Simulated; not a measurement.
# Ti6O: how settings move the results

The task, for Ti6O: test the SCF method.

Program: an electronic-structure code. Level of theory: DFT PBE, scalar-relativistic, plane waves, PAW. These are calculated values, not measurements.

2 further runs of the same task are left out: 1 for a broken database entry, 1 set aside as unsound or not needed. Runs told in other sessions of the task aren't counted.

### Step 1. Starting point

Symmetry: P-31m, No. 162, trigonal system. Conventional cell: a = 5.130 Å, b = 5.130 Å, c = 4.740 Å, α = 90.00°, β = 90.00°, γ = 120.00°. Ti (site symmetry m) has 1 O at 2.08 Å in its first shell of neighbours. O (site symmetry -3m) has 6 Ti at 2.08 Å in its first shell of neighbours.

Structure file:

```
Ti O
1.0
     5.13000    0.00000    0.00000
    -2.56500    4.44271    0.00000
     0.00000    0.00000    4.74000
Ti O
6 1
Cartesian
  1.7083 0.0000 1.1850
  -0.8541 1.4794 1.1850
  1.7109 2.9633 1.1850
  -1.7109 2.9633 3.5550
  3.4217 0.0000 3.5550
  0.8541 1.4794 3.5550
  0.0000 0.0000 0.0000
```

Source of the structure: the Crystallography Open Database. It is taken as it stands there.

### Step 2. The base run, which the others are set against

The input, input.yaml:

```yaml
crystal:
  lattice:
    - [5.1299998608, 0.0, 0.0]
    - [-2.5649999304, 4.4427102009, 0.0]
    - [0.0, 0.0, 4.74]
  atoms:
    - { symbol: Ti, position: [0.333, 0.0, 0.25] }
    - { symbol: Ti, position: [0.0, 0.333, 0.25] }
    - { symbol: Ti, position: [0.667, 0.667, 0.25] }
    - { symbol: Ti, position: [0.0, 0.667, 0.75] }
    - { symbol: Ti, position: [0.667, 0.0, 0.75] }
    - { symbol: Ti, position: [0.333, 0.333, 0.75] }
    - { symbol: O, position: [0.0, 0.0, 0.0] }
basis:
  ecutwfc: 420
kpoints:
  mp_grid: { grid: [12, 12, 8] }
hamiltonian:
  xc: pbe
scf:
  occupations: { method: gaussian, width: 0.1 }
output:
  forces: true
  stress: true
  eigenvalues: true
  populations: true
  write_density: true
  write_potential: true
  elf: true
  volumetric_format: npy
```


### Step 3. SCF method set to broyden

Changes to input.yaml since step 2:

```diff
@@ -21,2 +21,6 @@
   occupations: { method: gaussian, width: 0.1 }
+  mixing: { algorithm: broyden }
+  max_iter: 120
+  lower_state_search: "off"
+  initial_density: { chi_scale: 0, normalization: atom }
 output:
@@ -25,6 +29 @@
   eigenvalues: true
-  populations: true
-  write_density: true
-  write_potential: true
-  elf: true
-  volumetric_format: npy
```

The run is started by

```console
dft run input.yaml --threads 2 --pin off --max-ram 5120MiB --backend cpu --events-out ev --progress --plain --runs-dir out
```

Output:

```text
Warning: RAYON_NUM_THREADS=2 ignored (pool sized by the plan → 2); use --threads N
Engine: dft, x86_64-unknown-linux-gnu
Pseudopotentials: kind: paw
Pseudopotential: Ti, paw, valence charge 12, recommended cutoff 420 eV (normal), Ti.paw
Pseudopotential: O, paw, valence charge 6, recommended cutoff 420 eV (normal), O.paw
Functional definition: PBE
  parameter kappa = 0.804
  parameter beta = 0.06672455060314922
  exchange = pbe_x(kappa = kappa, mu = beta*pi^2/3)
  correlation = pbe_c(beta = beta)
Crystal: 7 atoms, lattice volume = 108.030 Å³
Basis set: ecut = 420 eV, 2097 PW (Γ), exchange–correlation on 72×72×64 points (8 copies of the dense FFT grid, shifted against one another)
Bands: 47, of which v1, the nominal top of the filled ones, is band 39 counted from 1 (38 counted from 0)
Symmetry: 12 space group operations
Space group: P-31m (ITA 162), of the structure as read, at distance tolerance 4.8e-5 Å
k-points: 131 of 1152
Non-local potential: Ti, projectors of the file, l = 0: 3, l = 1: 2, l = 2: 3, l = 3: 1
Non-local potential: O, projectors of the file, l = 0: 2, l = 1: 2, l = 2: 1
PAW form: soft (Blöchl's): semilocal exchange-correlation on the pseudo side does not see the compensation charge
PAW one-centre angular grid: Ti, 590 points (default); XC on 64 Gauss nodes
PAW one-centre angular grid: O, 110 points (default); XC on 64 Gauss nodes
Initial density: superposition of atomic densities (neutral atoms: chi_scale 0, normalization atom)
Initial wavefunctions: pseudopotential atomic-orbital guess
Functional: x = pbe(κ = 0.804, μ = 0.2195149727645171), c = pbe(β = 0.06672455060314922)
SCF iter   1: F=—  HF=-15570.781021 eV  |F-HF|=—  |Δ(HF+E_count)|=         —  Δρ=8.33e-2  dr2=8.08e0  ethr=3.10e-3  ⟨swp⟩=6.3  Hψ=24368  notcnv=0
preconditioner: auto → Kerker (q_TF=auto, 2.584 Å⁻¹)  [metal: Δε(μ)=0.003 eV  Ē_g=4.260 eV  σ=0.100 eV  W_gap=0.02  n_scr=26 (ndim 8)  ℏωp=18.9 eV  f_vac=0.000  D(μ)=3.80/eV (n_scr^D=26)]
SCF iter   2: F=—  HF=-15568.691902 eV  |F-HF|=—  |Δ(HF+E_count)|=    2.09e0  Δρ=2.62e-2  dr2=5.91e-1  ethr=3.10e-3  ⟨swp⟩=4.0  Hψ=14013  notcnv=0  defer=194  κ⁻¹=1.0e0(r=1)
SCF iter   3: F=—  HF=-15568.574408 eV  |F-HF|=—  |Δ(HF+E_count)|=   1.17e-1  Δρ=1.30e-2  dr2=1.29e-1  ethr=7.58e-4  ⟨swp⟩=2.0  Hψ=7970  notcnv=0  defer=194  κ⁻¹=2.5e-2(r=2)
SCF iter   4: F=—  HF=-15568.561324 eV  |F-HF|=—  |Δ(HF+E_count)|=   1.31e-2  Δρ=3.90e-3  dr2=1.03e-2  ethr=1.65e-4  ⟨swp⟩=2.0  Hψ=8103  notcnv=0  defer=194  κ⁻¹=1.1e-3(r=3)
SCF iter   5: F=—  HF=-15568.563485 eV  |F-HF|=—  |Δ(HF+E_count)|=   2.16e-3  Δρ=8.21e-4  dr2=4.67e-4  ethr=1.32e-5  ⟨swp⟩=2.0  Hψ=8676  notcnv=0  defer=194  κ⁻¹=1.4e-5(r=4)
SCF iter   6: F=—  HF=-15568.563341 eV  |F-HF|=—  |Δ(HF+E_count)|=   1.44e-4  Δρ=2.27e-4  dr2=3.61e-5  ethr=5.99e-7  ⟨swp⟩=2.4  Hψ=9745  notcnv=0  defer=194  κ⁻¹=6.4e-7(r=5)
SCF iter   7: F=—  HF=-15568.563356 eV  |F-HF|=—  |Δ(HF+E_count)|=   1.51e-5  Δρ=6.21e-5  dr2=3.29e-6  ethr=4.62e-8  ⟨swp⟩=2.0  Hψ=8146  notcnv=0  defer=194  κ⁻¹=6.1e-8(r=6)
SCF iter   8: F=—  HF=-15568.563353 eV  |F-HF|=—  |Δ(HF+E_count)|=   2.53e-6  Δρ=3.15e-5  dr2=8.25e-7  ethr=4.22e-9  ⟨swp⟩=2.1  Hψ=10745  notcnv=0  defer=194  κ⁻¹=2.9e-8(r=7)
SCF iter   9: F=—  HF=-15568.563354 eV  |F-HF|=—  |Δ(HF+E_count)|=   8.47e-7  Δρ=1.02e-5  dr2=9.06e-8  ethr=1.28e-10  ⟨swp⟩=9.6  Hψ=24695  notcnv=0  κ⁻¹=9.5e-10(r=8)
SCF iter  10: F=-15568.563354 eV  HF=-15568.563354 eV  |F-HF|=6.32e-9  |Δ(HF+E_count)|=   3.95e-8  Δρ=4.62e-6  dr2=2.26e-8  ethr=1.16e-10  ⟨swp⟩=4.0  Hψ=18850  notcnv=0
SCF 1 converged in 10 iterations: F = -15568.563354 eV  dr2 = 2.26e-8
SCF converged after 10 iterations
Stability not checked: this state was not tested for a lower state beside it, because the mixer in use, unlike msr1, does not test its closes by its own steps (another_mixer; see scf.mixing.algorithm and scf.lower_state_search)
Free energy (F): -15568.563354 eV
Harris-Foulkes:  -15568.563354 eV  (|F-HF|=6.32e-9)
Internal energy: -15568.539078 eV  (E = F + TS)
E sigma→0 (E₀):  -15568.551216 eV
Entropy (-TS):   -0.024276 eV (-3.468 meV/atom)
Fermi energy:    13.552370 eV
--- Per-component energies (eV) ---
  E_band       = -928.890428
  E_kinetic    = 1810.761814
  E_local      = -5232.326340  (includes V_loc(G=0)·N_el)
  E_nonlocal   = 94.184294
  E_hartree    = 2142.554023
  E_xc         = -659.750281
  E_vxc        = -827.520275  (∫ρ·V_xc dr)
  E_paw        = -6442.636591  (= ΣΔE_a)
  E_vpaw       = -1059.106019  (= ΣTr[D̂ρ^β])
  E_aug_tail   = 0.003077  (compensation charges beyond the density's cutoff)
  E_ewald      = -7281.329075
  E_smearing   = -0.024276  (= −TS)
  E_closure    = -0.000000  (closes the sum)
  Σ components = -15568.563354   (vs F -15568.563354, Δ=0.00e0)
--- Forces (eV/Å), atoms counted from 1 ---
  atom   1  Ti    -0.05817174    -0.00000000     0.48283818
  atom   2  Ti     0.02908587    -0.05037820     0.48283818
  atom   3  Ti     0.02908587     0.05037820     0.48283818
  atom   4  Ti    -0.02908587     0.05037820    -0.48283818
  atom   5  Ti     0.05817174     0.00000000    -0.48283818
  atom   6  Ti    -0.02908587    -0.05037820    -0.48283818
  atom   7  O      0.00000000     0.00000000     0.00000000
  max |Σ_I F_I| component: 1.11e-16 eV/Å
--- Stress (GPa, compression-positive) ---
       -0.143015      -0.000000      -0.000000
       -0.000000      -0.143015      -0.000000
       -0.000000      -0.000000      -0.388649
  P = ⅓ Tr σ = -0.2249 GPa (-2.249 kbar)
--- Band table (eV; the first three rows and the last of 131) ---
  k-point 0: bands = ["-43.3038", "-43.1853", "-43.1705", "-43.1705", "-43.1680", "-43.1680", "-19.9779", "-19.7044", "-19.6164", "-19.5879", "-19.5879", "-19.5556", "-19.5556", "-19.5002", "-19.4756", "-19.4756", "-19.4742", "-19.4742", "-19.4207", "-19.2837", "-19.2837", "-19.2334", "-19.2002", "-19.2002", "-7.1643", "6.4736", "6.5333", "6.5333", "8.1877", "11.8042", "12.0305", "12.1140", "12.1451", "12.1451", "12.4043", "12.5621", "12.5621", "13.5923", "13.7512", "13.7512", "14.1694", "14.1694", "14.3055", "14.7135", "14.7135", "15.0128", "15.0884"]
  k-point 1: bands = ["-43.2994", "-43.1898", "-43.1704", "-43.1704", "-43.1680", "-43.1680", "-19.9563", "-19.6931", "-19.6415", "-19.6415", "-19.6090", "-19.5657", "-19.5657", "-19.5111", "-19.4738", "-19.4738", "-19.4282", "-19.4117", "-19.4117", "-19.2802", "-19.2802", "-19.2581", "-19.2032", "-19.2032", "-7.1607", "6.4288", "6.5234", "6.5234", "8.3466", "11.6901", "12.0758", "12.1892", "12.1892", "12.2234", "12.4206", "12.6171", "12.6171", "13.5142", "13.6930", "13.6930", "14.0988", "14.0988", "14.2437", "14.6296", "14.6296", "14.9969", "15.1934"]
  k-point 2: bands = ["-43.2867", "-43.2028", "-43.1703", "-43.1703", "-43.1681", "-43.1681", "-19.8967", "-19.7017", "-19.7017", "-19.6596", "-19.6182", "-19.6182", "-19.5881", "-19.5421", "-19.4497", "-19.4179", "-19.4179", "-19.3536", "-19.3536", "-19.3266", "-19.2704", "-19.2704", "-19.2117", "-19.2117", "-7.1519", "6.3380", "6.4998", "6.4998", "8.7743", "11.3813", "12.1946", "12.3059", "12.3059", "12.4212", "12.4590", "12.7715", "12.7715", "13.3884", "13.5444", "13.5444", "13.9501", "13.9501", "14.0797", "14.4392", "14.4392", "14.9731", "15.4003"]
  k-point 130: bands = ["-43.2295", "-43.2241", "-43.2241", "-43.1642", "-43.1625", "-43.1625", "-19.9011", "-19.6968", "-19.6968", "-19.5982", "-19.5982", "-19.5802", "-19.5587", "-19.5488", "-19.5488", "-19.3910", "-19.3910", "-19.3644", "-19.3410", "-19.3258", "-19.3258", "-19.2530", "-19.2530", "-19.2394", "-7.1394", "6.3717", "6.3717", "6.6036", "10.5145", "10.5145", "11.1154", "11.9668", "11.9668", "12.1463", "12.2738", "12.2738", "12.6275", "13.2534", "13.2534", "14.0426", "14.1556", "14.1556", "14.3648", "14.4009", "14.4009", "15.3651", "15.3651"]
```

Wall time 52 s (2 threads of Intel Xeon at 2.50GHz (Skylake/Cascade Lake), shared host); peak memory 0.72 GiB.

This run gives -2224.0787 eV/atom at zero smearing, pressure -0.22 GPa, largest force 0.486 eV/Å and no gap on the mesh.

### Step 4. SCF method set to msr1

Changes to input.yaml since step 3:

```diff
@@ -21,3 +21,3 @@
   occupations: { method: gaussian, width: 0.1 }
-  mixing: { algorithm: broyden }
+  mixing: { algorithm: msr1 }
   max_iter: 120
```

The run is started by

```console
dft run input.yaml --threads 2 --pin off --max-ram 5120MiB --backend cpu --events-out ev --progress --plain --runs-dir out
```

Output:

```text
Warning: RAYON_NUM_THREADS=2 ignored (pool sized by the plan → 2); use --threads N
[... 9 set-up lines as earlier in the session ...]
Crystal: 7 atoms, lattice volume = 108.030 Å³
Basis set: ecut = 420 eV, 2097 PW (Γ), exchange–correlation on 72×72×64 points (8 copies of the dense FFT grid, shifted against one another)
Bands: 47, of which v1, the nominal top of the filled ones, is band 39 counted from 1 (38 counted from 0)
[... 2 set-up lines as earlier in the session ...]
k-points: 131 of 1152
[... 8 set-up lines as earlier in the session ...]
SCF iter   1: F=—  HF=-15570.780832 eV  |F-HF|=—  |Δ(HF+E_count)|=         —  Δρ=8.33e-2  dr2=8.08e0  ethr=3.10e-3  ⟨swp⟩=6.3  Hψ=24368  notcnv=0
preconditioner: auto → Kerker (q_TF=auto, 2.584 Å⁻¹)  [metal: Δε(μ)=0.003 eV  Ē_g=4.260 eV  σ=0.100 eV  W_gap=0.02  n_scr=26 (ndim 8)  ℏωp=18.9 eV  f_vac=0.000  D(μ)=3.80/eV (n_scr^D=26)]
SCF iter   2: F=—  HF=-15568.691715 eV  |F-HF|=—  |Δ(HF+E_count)|=    2.09e0  Δρ=2.62e-2  dr2=5.91e-1  ethr=3.10e-3  ⟨swp⟩=4.0  Hψ=14013  notcnv=0  defer=194
SCF iter   3: F=—  HF=-15568.572547 eV  |F-HF|=—  |Δ(HF+E_count)|=   1.19e-1  Δρ=1.23e-2  dr2=1.21e-1  ethr=7.58e-4  ⟨swp⟩=2.0  Hψ=7993  notcnv=0  defer=194
SCF iter   4: F=—  HF=-15568.562830 eV  |F-HF|=—  |Δ(HF+E_count)|=   9.72e-3  Δρ=2.70e-3  dr2=4.84e-3  ethr=1.55e-4  ⟨swp⟩=2.0  Hψ=8655  notcnv=0  defer=194
SCF iter   5: F=—  HF=-15568.563161 eV  |F-HF|=—  |Δ(HF+E_count)|=   3.31e-4  Δρ=7.66e-4  dr2=4.56e-4  ethr=6.21e-6  ⟨swp⟩=2.1  Hψ=9250  notcnv=0  defer=183
SCF iter   6: F=—  HF=-15568.563170 eV  |F-HF|=—  |Δ(HF+E_count)|=   9.18e-6  Δρ=1.44e-4  dr2=1.88e-5  ethr=5.84e-7  ⟨swp⟩=2.0  Hψ=7775  notcnv=0  defer=183
SCF iter   7: F=—  HF=-15568.563354 eV  |F-HF|=—  |Δ(HF+E_count)|=   1.84e-4  Δρ=2.34e-5  dr2=5.94e-7  ethr=2.41e-8  ⟨swp⟩=3.0  Hψ=11583  notcnv=0  defer=183
SCF iter   8: F=-15568.563354 eV  HF=-15568.563354 eV  |F-HF|=2.99e-8  |Δ(HF+E_count)|=   6.35e-8  Δρ=6.25e-6  dr2=5.22e-8  ethr=1.28e-10  ⟨swp⟩=10.9  Hψ=24195  notcnv=0
SCF 1 converged in 8 iterations: F = -15568.563354 eV  dr2 = 5.22e-8
SCF converged after 8 iterations
Free energy (F): -15568.563354 eV
Harris-Foulkes:  -15568.563354 eV  (|F-HF|=2.99e-8)
Internal energy: -15568.539077 eV  (E = F + TS)
E sigma→0 (E₀):  -15568.551215 eV
Entropy (-TS):   -0.024278 eV (-3.468 meV/atom)
Fermi energy:    13.552322 eV
--- Per-component energies (eV) ---
  E_band       = -928.894501
  E_kinetic    = 1810.762660
  E_local      = -5232.334012  (includes V_loc(G=0)·N_el)
  E_nonlocal   = 94.186171
  E_hartree    = 2142.559979
  E_xc         = -659.749822
  E_vxc        = -827.519668  (∫ρ·V_xc dr)
  E_paw        = -6442.638056  (= ΣΔE_a)
  E_vpaw       = -1059.103622  (= ΣTr[D̂ρ^β])
  E_aug_tail   = 0.003077  (compensation charges beyond the density's cutoff)
  E_ewald      = -7281.329075
  E_smearing   = -0.024278  (= −TS)
  E_closure    = 0.000000  (closes the sum)
  Σ components = -15568.563354   (vs F -15568.563354, Δ=0.00e0)
--- Forces (eV/Å), atoms counted from 1 ---
  atom   1  Ti    -0.05809094    -0.00000000     0.48283860
  atom   2  Ti     0.02904547    -0.05030823     0.48283860
  atom   3  Ti     0.02904547     0.05030823     0.48283860
  atom   4  Ti    -0.02904547     0.05030823    -0.48283860
  atom   5  Ti     0.05809094     0.00000000    -0.48283860
  atom   6  Ti    -0.02904547    -0.05030823    -0.48283860
  atom   7  O      0.00000000    -0.00000000     0.00000000
  max |Σ_I F_I| component: 5.55e-17 eV/Å
--- Stress (GPa, compression-positive) ---
       -0.142830      -0.000000      -0.000000
       -0.000000      -0.142830      -0.000000
       -0.000000      -0.000000      -0.388774
  P = ⅓ Tr σ = -0.2248 GPa (-2.248 kbar)
--- Band table (eV; the first three rows and the last of 131) ---
  k-point 0: bands = ["-43.3039", "-43.1854", "-43.1706", "-43.1706", "-43.1681", "-43.1681", "-19.9780", "-19.7045", "-19.6165", "-19.5879", "-19.5879", "-19.5557", "-19.5557", "-19.5002", "-19.4758", "-19.4758", "-19.4744", "-19.4744", "-19.4208", "-19.2838", "-19.2838", "-19.2336", "-19.2003", "-19.2003", "-7.1641", "6.4737", "6.5335", "6.5335", "8.1877", "11.8041", "12.0304", "12.1140", "12.1450", "12.1450", "12.4043", "12.5621", "12.5621", "13.5923", "13.7512", "13.7512", "14.1694", "14.1694", "14.3054", "14.7134", "14.7134", "15.0128", "15.0884"]
  k-point 1: bands = ["-43.2995", "-43.1899", "-43.1705", "-43.1705", "-43.1681", "-43.1681", "-19.9564", "-19.6932", "-19.6416", "-19.6416", "-19.6091", "-19.5658", "-19.5658", "-19.5111", "-19.4739", "-19.4739", "-19.4283", "-19.4118", "-19.4118", "-19.2803", "-19.2803", "-19.2583", "-19.2033", "-19.2033", "-7.1605", "6.4290", "6.5235", "6.5235", "8.3466", "11.6900", "12.0757", "12.1892", "12.1892", "12.2234", "12.4206", "12.6171", "12.6171", "13.5142", "13.6930", "13.6930", "14.0987", "14.0987", "14.2436", "14.6296", "14.6296", "14.9969", "15.1933"]
  k-point 2: bands = ["-43.2868", "-43.2029", "-43.1704", "-43.1704", "-43.1682", "-43.1682", "-19.8968", "-19.7018", "-19.7018", "-19.6597", "-19.6183", "-19.6183", "-19.5882", "-19.5422", "-19.4498", "-19.4180", "-19.4180", "-19.3537", "-19.3537", "-19.3268", "-19.2705", "-19.2705", "-19.2118", "-19.2118", "-7.1517", "6.3382", "6.4999", "6.4999", "8.7743", "11.3813", "12.1945", "12.3058", "12.3058", "12.4212", "12.4590", "12.7715", "12.7715", "13.3884", "13.5443", "13.5443", "13.9500", "13.9500", "14.0796", "14.4391", "14.4391", "14.9731", "15.4002"]
  k-point 130: bands = ["-43.2296", "-43.2241", "-43.2241", "-43.1643", "-43.1626", "-43.1626", "-19.9012", "-19.6969", "-19.6969", "-19.5983", "-19.5983", "-19.5803", "-19.5588", "-19.5489", "-19.5489", "-19.3910", "-19.3910", "-19.3645", "-19.3412", "-19.3259", "-19.3259", "-19.2531", "-19.2531", "-19.2395", "-7.1392", "6.3719", "6.3719", "6.6038", "10.5145", "10.5145", "11.1155", "11.9668", "11.9668", "12.1463", "12.2738", "12.2738", "12.6274", "13.2534", "13.2534", "14.0425", "14.1555", "14.1555", "14.3647", "14.4009", "14.4009", "15.3651", "15.3651"]
```

Run time: 47 s. Hardware: 2 threads of Intel Xeon at 2.50GHz (Skylake/Cascade Lake), shared host; peak memory 0.72 GiB.

Result: -2224.0787 eV/atom at zero smearing, pressure -0.22 GPa, largest force 0.486 eV/Å and no gap on the mesh.

(Part 1 of 2 ends here.)
